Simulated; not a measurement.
# MnRh: a line through a two-coordinate scan

How does the energy of MnRh (P4/mmm, No. 123; 2 atoms in the cell) vary with total spin moment of the cell, held fixed, at volume per atom = 11.83 Å³?

Computed with an electronic-structure code (DFT LDA, scalar-relativistic, plane waves, PAW, unless a step's input says otherwise).

5 further runs of the same task are left out: 1 that didn't finish, 4 set aside as unsound or not needed.

### Step 1. The starting structure

Symmetry: P4/mmm, No. 123, tetragonal system. The conventional cell has a = 2.573 Å, b = 2.573 Å, c = 3.573 Å, α = 90.00°, β = 90.00°, γ = 90.00°. Mn (site symmetry 4/mmm) has 8 Rh at 2.55 Å and 4 Mn at 2.57 Å as nearest neighbours. Around Rh (site symmetry 4/mmm) lie 8 Mn at 2.55 Å and 4 Rh at 2.57 Å.

Coordinates:

```
Mn Rh
1.0
     2.57345    0.00000    0.00000
     0.00000    2.57345    0.00000
     0.00000    0.00000    3.57300
Mn Rh
1 1
Direct
  0.00000 0.00000 0.00000
  0.50000 0.50000 0.50000
```

It is the result of an earlier relaxation at this level (volume 11.83 Å³/atom; gap on the mesh: none (metal), site moments up to 1.1 μB).

### Step 2. The scan

The energy is mapped over volume and a fixed ferromagnetic moment.

First coordinate, volume per atom: 5 values from 8.87 to 14.79 Å³. Second coordinate, total spin moment of the cell, held fixed: 7 values from 0.00 to 4.50 μB.

Nothing else is relaxed (shape and fractional coordinates fixed). Points are written as (first, second).

### Step 3. Grid point (11.83 Å³, 0.00 μB)

Input file input.yaml:

```yaml
crystal:
  lattice:
    - [2.5734507159, 0.0, 0.0]
    - [0.0, 2.5734507159, 0.0]
    - [0.0, 0.0, 3.57300082]
  atoms:
    - { symbol: Mn, position: [0.0, 0.0, 0.0] }
    - { symbol: Rh, position: [0.5, 0.5, 0.5] }
basis:
  ecutwfc: 520.0
kpoints:
  mp_grid: { grid: [20, 20, 14] }
hamiltonian:
  xc: lda
  pseudopotentials: { kind: paw }
scf:
  occupations: { method: gaussian, width: 0.15 }
  lower_state_search: "off"
output:
  forces: true
  stress: true
  eigenvalues: true
```

Started as:

```sh
$ dft run input.yaml --threads 2 --pin off --max-ram 4096MiB --backend cpu --events-out ev --progress --plain --runs-dir out
```

What it wrote, cut to the lines that bear on the results:

```text
Warning: RAYON_NUM_THREADS=2 ignored (pool sized by the plan → 2); use --threads N
[...]
Pseudopotentials: kind: paw
Pseudopotential: Mn, paw, valence charge 15, recommended cutoff 420 eV (normal), Mn.paw
Pseudopotential: Rh, paw, valence charge 17, recommended cutoff 420 eV (normal), Rh.paw
Functional definition: SPW92
[...]
Crystal: 2 atoms, lattice volume = 23.663 Å³
Basis set: ecut = 520 eV, 641 PW (Γ)
Bands: 20, of which v1, the nominal top of the filled ones, is band 16 counted from 1 (15 counted from 0)
Symmetry: 16 space group operations
Space group: P4/mmm (ITA 123), of the structure as read, at distance tolerance 2.9e-5 Å
k-points: 528 of 5600
[...]
SCF iter   1: F=—  HF=-10119.976773 eV  |F-HF|=—  |Δ(HF+E_count)|=         —  Δρ=1.35e-2  dr2=3.40e-2  ethr=1.77e-3  ⟨swp⟩=4.1  Hψ=39282  notcnv=0
[...]
SCF iter   7: F=-10119.970278 eV  HF=-10119.970278 eV  |F-HF|=5.28e-10  |Δ(HF+E_count)|=   7.37e-9  Δρ=6.19e-6  dr2=2.91e-9  ethr=2.03e-10  ⟨swp⟩=2.4  Hψ=40448  notcnv=0
[...]
SCF converged after 7 iterations
Free energy (F): -10119.970278 eV
[...]
E sigma→0 (E₀):  -10119.951233 eV
Entropy (-TS):   -0.038089 eV (-19.045 meV/atom)
Fermi energy:    22.212206 eV
[...]
--- Forces (eV/Å), atoms counted from 1 ---
  atom   1  Mn     0.00000000    -0.00000000     0.00000000
  atom   2  Rh     0.00000000    -0.00000000     0.00000000
[...]
--- Stress (GPa, compression-positive) ---
       -3.334886       0.000000       0.000000
        0.000000      -3.334886       0.000000
        0.000000       0.000000      -1.501845
  P = ⅓ Tr σ = -2.7239 GPa (-27.239 kbar)
--- Band table (eV; the first three rows and the last of 528) ---
  k-point 0: bands = ["-56.7428", "-56.3588", "-25.6912", "-25.3726", "-25.3726", "-24.5124", "-24.3264", "-24.3264", "13.6927", "15.9626", "16.1993", "19.7006", "19.7006", "20.4878", "21.7025", "22.1742", "23.4047", "23.7965", "23.7965", "25.7797"]
[...]
```

Run time: 16 s. Hardware: 2 threads of Arm Neoverse N1, shared host; peak memory 0.54 GiB.

### Step 4. Grid point (11.83 Å³, 1.50 μB)

Edit input.yaml of step 3 so:

```diff
@@ -6,4 +6,4 @@
   atoms:
-    - { symbol: Mn, position: [0.0, 0.0, 0.0] }
-    - { symbol: Rh, position: [0.5, 0.5, 0.5] }
+    - { symbol: Mn, position: [0.0, 0.0, 0.0], spin: 1.167 }
+    - { symbol: Rh, position: [0.5, 0.5, 0.5], spin: 0.333 }
 basis:
@@ -22 +22,6 @@
   eigenvalues: true
+  populations: true
+magnetization:
+  spin_polarized: true
+  initial_magnetization: 1.5
+  spin_locking: { lock_magnetization: hard }
```

Started as:

```sh
$ dft run input.yaml --threads 2 --pin off --max-ram 4096MiB --backend cpu --events-out ev --progress --plain --runs-dir out
```

What it wrote, cut to the lines that bear on the results:

```text
Warning: output.stress: scf.convergence.dr2_threshold = 1e-7 eV (the SCF's general default) is looser than the 2e-10 eV advised for a printed stress (1e-10 eV for each atom of the cell: 2). What an SCF threshold leaves in a stress goes as its square root, and in the free energy as the [...]
Warning: RAYON_NUM_THREADS=2 ignored (pool sized by the plan → 2); use --threads N
[...]
[... 4 set-up lines as earlier in the session ...]
[...]
Crystal: 2 atoms, lattice volume = 23.663 Å³
Basis set: ecut = 520 eV, 641 PW (Γ)
Bands: 21, of which v1, the nominal top of the filled ones, is band 16 counted from 1 (15 counted from 0)
[... 2 set-up lines as earlier in the session ...]
Magnetic group: BNS 123.339 (UNI 999), of the structure as read, at distance tolerance 2.9e-5 Å
k-points: 528 of 5600
[...]
Magnetization: 1.5000 μB (16.7500 up, 15.2500 down)
Absolute magnetization: 1.5956 μB (∫|ρ↑−ρ↓|, with the PAW one-centre terms)
Spin contamination: 0.0559 ħ² per cell (⟨S²⟩ above its minimum at these occupations)
Per-site moments (μB) at R_I (Å): [(1.4492582185219687, 1.0519080001709218), (0.0023659301433460313, 1.0519080001709218)]
Free energy (F): -10119.969210 eV
[...]
E sigma→0 (E₀):  -10119.956342 eV
Entropy (-TS):   -0.025735 eV (-12.867 meV/atom)
Fermi energy:    22.210275 (↑ 22.325860, ↓ 22.094689) eV
[...]
--- Forces (eV/Å), atoms counted from 1 ---
  atom   1  Mn    -0.00000000     0.00000000     0.00000000
  atom   2  Rh     0.00000000    -0.00000000     0.00000000
[...]
--- Stress (GPa, compression-positive) ---
        3.670507       0.000000       0.000000
        0.000000       3.670507       0.000000
        0.000000       0.000000       1.238871
  P = ⅓ Tr σ = 2.8600 GPa (28.600 kbar)
--- Band table (eV; the first three rows and the last of 1056) ---
[... band rows left out ...]
[...]
--- Löwdin populations: 2 sites ---
  site symbol       q [e]    m [muB]
     0     Mn     14.7252     1.5136
     1     Rh     16.9948    -0.0079
  spilling = 0.008750 (of n_electrons = 32.000000)
```

Run time: 58 s. Hardware: 2 threads of Arm Neoverse N1, shared host; peak memory 0.74 GiB.

### Step 5. Grid point (11.83 Å³, 2.25 μB)

Edit input.yaml of step 4 so:

```diff
@@ -6,4 +6,4 @@
   atoms:
-    - { symbol: Mn, position: [0.0, 0.0, 0.0], spin: 1.167 }
-    - { symbol: Rh, position: [0.5, 0.5, 0.5], spin: 0.333 }
+    - { symbol: Mn, position: [0.0, 0.0, 0.0], spin: 1.75 }
+    - { symbol: Rh, position: [0.5, 0.5, 0.5], spin: 0.5 }
 basis:
@@ -25,3 +25,3 @@
   spin_polarized: true
-  initial_magnetization: 1.5
+  initial_magnetization: 2.25
   spin_locking: { lock_magnetization: hard }
```

Started as:

```sh
$ dft run input.yaml --threads 2 --pin off --max-ram 4096MiB --backend cpu --events-out ev --progress --plain --runs-dir out
```

What it wrote, cut to the lines that bear on the results:

```text
[...]
SCF converged after 13 iterations
Stability checked in part: among states of this total moment the steps that led to this state did not find it unstable. No probe was made; neither looks for a lower state of another moment (fixed_total_moment; see scf.lower_state_search)
an eigenvalue changed by more than its tolerance at an iteration that met the thresholds in force, so the SCF went on 1 time: the last check found none over its tolerance
Magnetization: 2.2500 μB (17.1250 up, 14.8750 down)
Absolute magnetization: 2.2624 μB (∫|ρ↑−ρ↓|, with the PAW one-centre terms)
Spin contamination: 0.0631 ħ² per cell (⟨S²⟩ above its minimum at these occupations)
Per-site moments (μB) at R_I (Å): [(2.0147493862114545, 1.0519080001709218), (0.14186599150501125, 1.0519080001709218)]
Free energy (F): -10119.831223 eV
[...]
E sigma→0 (E₀):  -10119.816189 eV
Entropy (-TS):   -0.030068 eV (-15.034 meV/atom)
Fermi energy:    22.247884 (↑ 22.495065, ↓ 22.000704) eV
[...]
--- Forces (eV/Å), atoms counted from 1 ---
  atom   1  Mn    -0.00000000    -0.00000000     0.00000000
  atom   2  Rh     0.00000000    -0.00000000     0.00000000
[...]
--- Stress (GPa, compression-positive) ---
       11.297277       0.000000       0.000000
        0.000000      11.297277       0.000000
        0.000000       0.000000       4.820375
  P = ⅓ Tr σ = 9.1383 GPa (91.383 kbar)
--- Band table (eV; the first three rows and the last of 1056) ---
  k-point 0 ↑: bands = ["-57.2898", "-56.5407", "-26.5275", "-26.2094", "-26.2094", "-24.4577", "-24.1889", "-24.1889", "13.5405", "15.7821", "16.1751", "19.4896", "19.4896", "19.9430", "21.4142", "21.5611", "22.9262", "23.3599", "23.3599", "25.6094", "34.9540", "36.1527"]
[...]
--- Löwdin populations: 2 sites ---
  site symbol       q [e]    m [muB]
     0     Mn     14.6900     2.1155
     1     Rh     17.0347     0.1325
  spilling = 0.008604 (of n_electrons = 32.000000)
```

Wall time 64 s (2 threads of Arm Neoverse N1, shared host); peak memory 0.74 GiB.

### Step 6. Point (11.83 Å³, 3.00 μB)

Edit input.yaml of step 5 so:

```diff
@@ -6,4 +6,4 @@
   atoms:
-    - { symbol: Mn, position: [0.0, 0.0, 0.0], spin: 1.75 }
-    - { symbol: Rh, position: [0.5, 0.5, 0.5], spin: 0.5 }
+    - { symbol: Mn, position: [0.0, 0.0, 0.0], spin: 2.333 }
+    - { symbol: Rh, position: [0.5, 0.5, 0.5], spin: 0.667 }
 basis:
@@ -25,3 +25,3 @@
   spin_polarized: true
-  initial_magnetization: 2.25
+  initial_magnetization: 3.0
   spin_locking: { lock_magnetization: hard }
```

Started as:

```sh
$ dft run input.yaml --threads 2 --pin off --max-ram 4096MiB --backend cpu --events-out ev --progress --plain --runs-dir out
```

What it wrote, cut to the lines that bear on the results:

```text
Warning: output.stress: scf.convergence.dr2_threshold = 1e-7 eV (the SCF's general default) is looser than the 2e-10 eV advised for a printed stress (1e-10 eV for each atom of the cell: 2). What an SCF threshold leaves in a stress goes as its square root, and in the free energy as the [...]
Warning: RAYON_NUM_THREADS=2 ignored (pool sized by the plan → 2); use --threads N
[...]
[... 4 set-up lines as earlier in the session ...]
[...]
Crystal: 2 atoms, lattice volume = 23.663 Å³
Basis set: ecut = 520 eV, 641 PW (Γ)
Bands: 22, of which v1, the nominal top of the filled ones, is band 16 counted from 1 (15 counted from 0)
[... 2 set-up lines as earlier in the session ...]
Magnetic group: BNS 123.339 (UNI 999), of the structure as read, at distance tolerance 2.9e-5 Å
k-points: 528 of 5600
[...]
Magnetization: 3.0000 μB (17.5000 up, 14.5000 down)
Absolute magnetization: 3.0044 μB (∫|ρ↑−ρ↓|, with the PAW one-centre terms)
Spin contamination: 0.0676 ħ² per cell (⟨S²⟩ above its minimum at these occupations)
Per-site moments (μB) at R_I (Å): [(2.5780480782409243, 1.0519080001709218), (0.2794611862810987, 1.0519080001709218)]
Free energy (F): -10119.610803 eV
[...]
E sigma→0 (E₀):  -10119.591866 eV
Entropy (-TS):   -0.037875 eV (-18.938 meV/atom)
Fermi energy:    22.301993 (↑ 22.630991, ↓ 21.972996) eV
[...]
--- Forces (eV/Å), atoms counted from 1 ---
  atom   1  Mn     0.00000000    -0.00000000     0.00000000
  atom   2  Rh     0.00000000     0.00000000     0.00000000
[...]
--- Stress (GPa, compression-positive) ---
       22.312880       0.000000       0.000000
        0.000000      22.312880       0.000000
        0.000000       0.000000       9.044669
  P = ⅓ Tr σ = 17.8901 GPa (178.901 kbar)
--- Band table (eV; the first three rows and the last of 1056) ---
[... band rows left out ...]
[...]
--- Löwdin populations: 2 sites ---
  site symbol       q [e]    m [muB]
     0     Mn     14.6479     2.7170
     1     Rh     17.0806     0.2726
  spilling = 0.008483 (of n_electrons = 32.000000)
```

Run time: 51 s. Hardware: 2 threads of Arm Neoverse N1, shared host; peak memory 0.73 GiB.

### Step 7. Grid point (11.83 Å³, 3.75 μB)

Edit input.yaml of step 6 so:

```diff
@@ -6,4 +6,4 @@
   atoms:
-    - { symbol: Mn, position: [0.0, 0.0, 0.0], spin: 2.333 }
-    - { symbol: Rh, position: [0.5, 0.5, 0.5], spin: 0.667 }
+    - { symbol: Mn, position: [0.0, 0.0, 0.0], spin: 2.917 }
+    - { symbol: Rh, position: [0.5, 0.5, 0.5], spin: 0.833 }
 basis:
@@ -25,3 +25,3 @@
   spin_polarized: true
-  initial_magnetization: 3.0
+  initial_magnetization: 3.75
   spin_locking: { lock_magnetization: hard }
```

Started as:

```sh
$ dft run input.yaml --threads 2 --pin off --max-ram 4096MiB --backend cpu --events-out ev --progress --plain --runs-dir out
```

What it wrote, cut to the lines that bear on the results:

```text
[...]
SCF converged after 11 iterations
Stability checked in part: among states of this total moment the steps that led to this state did not find it unstable. No probe was made; neither looks for a lower state of another moment (fixed_total_moment; see scf.lower_state_search)
Magnetization: 3.7500 μB (17.8750 up, 14.1250 down)
Absolute magnetization: 3.7511 μB (∫|ρ↑−ρ↓|, with the PAW one-centre terms)
Spin contamination: 0.0612 ħ² per cell (⟨S²⟩ above its minimum at these occupations)
Per-site moments (μB) at R_I (Å): [(3.0711825683096476, 1.0519080001709218), (0.4753129194611227, 1.0519080001709218)]
Free energy (F): -10119.335214 eV
[...]
E sigma→0 (E₀):  -10119.318948 eV
Entropy (-TS):   -0.032533 eV (-16.267 meV/atom)
Fermi energy:    22.384352 (↑ 22.807103, ↓ 21.961601) eV
[...]
--- Forces (eV/Å), atoms counted from 1 ---
  atom   1  Mn    -0.00000000     0.00000000     0.00000000
  atom   2  Rh     0.00000000    -0.00000000     0.00000000
[...]
--- Stress (GPa, compression-positive) ---
       34.135892       0.000000       0.000000
        0.000000      34.135892       0.000000
        0.000000       0.000000      14.841233
  P = ⅓ Tr σ = 27.7043 GPa (277.043 kbar)
--- Band table (eV; the first three rows and the last of 1056) ---
  k-point 0 ↑: bands = ["-57.5234", "-56.3626", "-26.6995", "-26.4880", "-26.4880", "-24.2930", "-24.0322", "-24.0322", "13.4188", "15.7270", "16.1570", "19.4343", "19.4343", "19.6485", "21.3117", "21.4491", "22.9113", "23.2993", "23.2993", "25.5146", "34.8658", "36.0291"]
[...]
--- Löwdin populations: 2 sites ---
  site symbol       q [e]    m [muB]
     0     Mn     14.5979     3.2508
     1     Rh     17.1348     0.4754
  spilling = 0.008356 (of n_electrons = 32.000000)
```

It took 49 s on 2 threads of Arm Neoverse N1, shared host; peak memory 0.73 GiB.

### Step 8. Point (11.83 Å³, 4.50 μB)

Edit input.yaml of step 7 so:

```diff
@@ -6,4 +6,4 @@
   atoms:
-    - { symbol: Mn, position: [0.0, 0.0, 0.0], spin: 2.917 }
-    - { symbol: Rh, position: [0.5, 0.5, 0.5], spin: 0.833 }
+    - { symbol: Mn, position: [0.0, 0.0, 0.0], spin: 3.5 }
+    - { symbol: Rh, position: [0.5, 0.5, 0.5], spin: 1.0 }
 basis:
@@ -25,3 +25,3 @@
   spin_polarized: true
-  initial_magnetization: 3.75
+  initial_magnetization: 4.5
   spin_locking: { lock_magnetization: hard }
```

Started as:

```sh
$ dft run input.yaml --threads 2 --pin off --max-ram 4096MiB --backend cpu --events-out ev --progress --plain --runs-dir out
```

What it wrote, cut to the lines that bear on the results:

```text
Warning: output.stress: scf.convergence.dr2_threshold = 1e-7 eV (the SCF's general default) is looser than the 2e-10 eV advised for a printed stress (1e-10 eV for each atom of the cell: 2). What an SCF threshold leaves in a stress goes as its square root, and in the free energy as the [...]
Warning: RAYON_NUM_THREADS=2 ignored (pool sized by the plan → 2); use --threads N
[...]
[... 4 set-up lines as earlier in the session ...]
[...]
Crystal: 2 atoms, lattice volume = 23.663 Å³
Basis set: ecut = 520 eV, 641 PW (Γ)
Bands: 23, of which v1, the nominal top of the filled ones, is band 16 counted from 1 (15 counted from 0)
[... 2 set-up lines as earlier in the session ...]
Magnetic group: BNS 123.339 (UNI 999), of the structure as read, at distance tolerance 2.9e-5 Å
k-points: 528 of 5600
[...]
Magnetization: 4.5000 μB (18.2500 up, 13.7500 down)
Absolute magnetization: 4.5001 μB (∫|ρ↑−ρ↓|, with the PAW one-centre terms)
Spin contamination: 0.0363 ħ² per cell (⟨S²⟩ above its minimum at these occupations)
Per-site moments (μB) at R_I (Å): [(3.4243217175345886, 1.0519080001709218), (0.7904414740054367, 1.0519080001709218)]
Free energy (F): -10118.953700 eV
[...]
E sigma→0 (E₀):  -10118.941396 eV
Entropy (-TS):   -0.024607 eV (-12.304 meV/atom)
Fermi energy:    22.458188 (↑ 23.069738, ↓ 21.846637) eV
[...]
--- Forces (eV/Å), atoms counted from 1 ---
  atom   1  Mn    -0.00000000     0.00000000     0.00000000
  atom   2  Rh     0.00000000     0.00000000     0.00000000
[...]
--- Stress (GPa, compression-positive) ---
       43.832303       0.000000       0.000000
        0.000000      43.832303       0.000000
        0.000000       0.000000      24.543877
  P = ⅓ Tr σ = 37.4028 GPa (374.028 kbar)
--- Band table (eV; the first three rows and the last of 1056) ---
[... band rows left out ...]
[...]
--- Löwdin populations: 2 sites ---
  site symbol       q [e]    m [muB]
     0     Mn     14.5512     3.6468
     1     Rh     17.1906     0.8060
  spilling = 0.008068 (of n_electrons = 32.000000)
```

It took 61 s on 2 threads of Arm Neoverse N1, shared host; peak memory 0.75 GiB.

### Step 9. What came out

```
total spin moment of the cell, held fixed (μB)  step  energy (meV/atom)  pressure (GPa)  absolute magnetic moment (μB per cell)
                                          0.00     3                 12            −2.7                                    0.00
                                          0.75     –                  0            −1.2                                    0.90
                                          1.50     4                 12             2.9                                    1.60
                                          2.25     5                 81             9.1                                    2.26
                                          3.00     6                191            17.9                                    3.00
                                          3.75     7                329            27.7                                    3.75
                                          4.50     8                520            37.4                                    4.50
```

Energies count from the lowest point of the line. Rows without a step come from runs not printed here or follow by symmetry.

The lowest point of the line is at 0.75 μB. The highest point computed, at 4.50 μB, lies 520 meV/atom above the lowest. This is one cut through a surface in two coordinates; it holds the lowest point sampled, which need not be a minimum. 
